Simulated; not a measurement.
# LiAl3Ga3As6: the cost of one run

Method: DFT LDA, scalar-relativistic, plane waves, PAW.

12 further runs of the same task are left out: 12 set aside as unsound or not needed.

## Step 1: The starting structure

Symmetry: R3m, No. 160, trigonal system. The conventional cell has a = 4.011 Å, b = 4.011 Å, c = 19.638 Å, α = 90.00°, β = 90.00°, γ = 120.00°. Al (site symmetry 3m) is surrounded by 4 As at 2.45 to 2.46 Å. Ga (site symmetry 3m) has 4 As at 2.46 Å as nearest neighbours. Around As (site symmetry 3m) lie 1 Al at 2.46 Å and 3 Ga at 2.46 Å. As (site symmetry 3m) is surrounded by 3 Al at 2.45 Å and 1 Ga at 2.46 Å.

Coordinates:

```
Al Ga As
1.0
     2.00566    1.15797    6.54588
    -2.00566    1.15797    6.54588
     0.00000   -2.31594    6.54588
Al Ga As
1 1 2
Direct
  0.99976 0.99976 0.99976
  0.50013 0.50013 0.50013
  0.12484 0.12484 0.12484
  0.62527 0.62527 0.62527
```

Source of the structure: the Materials Project (structure only).

## Step 7: Plan of the scan

Atoms count from 1 in the order of the input.

A guest moved over a lattice plane through the rigid host; the plane is (1 0 −2) of the conventional cell, half-way across the widest gap between atomic layers, origin above As10.

- place of Li13 along a1: 10 values from 0.0 to 0.9, periodic
- place of Li13 along a2: 10 values from 0.0 to 0.9, periodic

Nothing else is relaxed (host rigid, guest held in the plane). Points are written as (first, second).

The two vectors of the plane (Å): (0.000, 2.293, -6.485); (-3.972, 0.000, 0.000).

(The set-up runs are not shown.)

## Step 8: Grid point (8/10, 4/10) of the map's two axes

Input file input.yaml:

```yaml
crystal:
  lattice:
    - [0.0, 2.293137757, -6.4853043299]
    - [0.0, 6.8794132709, 0.0]
    - [5.9577466557, 3.4397066354, 0.0]
  atoms:
    - { symbol: Al, position: [0.0008079088, 0.9997306971, 0.0] }
    - { symbol: Al, position: [0.0008079088, 0.3330640304, 0.3333333333] }
    - { symbol: Al, position: [0.0008079088, 0.6663973637, 0.6666666667] }
    - { symbol: Ga, position: [0.4994558377, 0.5001813874, 0.0] }
    - { symbol: Ga, position: [0.4994558377, 0.8335147208, 0.3333333333] }
    - { symbol: Ga, position: [0.4994558377, 0.1668480541, 0.6666666667] }
    - { symbol: As, position: [0.6248078654, 0.1250640449, 0.0] }
    - { symbol: As, position: [0.6248078654, 0.4583973782, 0.3333333333] }
    - { symbol: As, position: [0.6248078654, 0.7917307115, 0.6666666667] }
    - { symbol: As, position: [0.1249253881, 0.6250248706, 0.0] }
    - { symbol: As, position: [0.1249253881, 0.958358204, 0.3333333333] }
    - { symbol: As, position: [0.1249253881, 0.2916915373, 0.6666666667] }
    - { symbol: Li, position: [0.8624707833, 0.9456876786, -0.2666666667] }
total_charge: 1
basis:
  ecutwfc: 420
kpoints:
  mp_grid: { grid: [4, 4, 4] }
hamiltonian:
  xc: lda
  pseudopotentials: { kind: paw, paw: { folder: soft_1 } }
scf:
  occupations: { method: gaussian, width: 0.05 }
output:
  forces: true
  stress: true
  eigenvalues: true
```

The run is started by

```
> dft run input.yaml --threads 4 --pin off --max-ram 8192MiB --backend cpu --events-out ev --progress --plain --runs-dir out
```

Q: Estimate wall time and peak memory on 4 threads of Intel Xeon Platinum 8488C (Sapphire Rapids), shared host.

About 16 s, with a peak of 1.1 GiB.
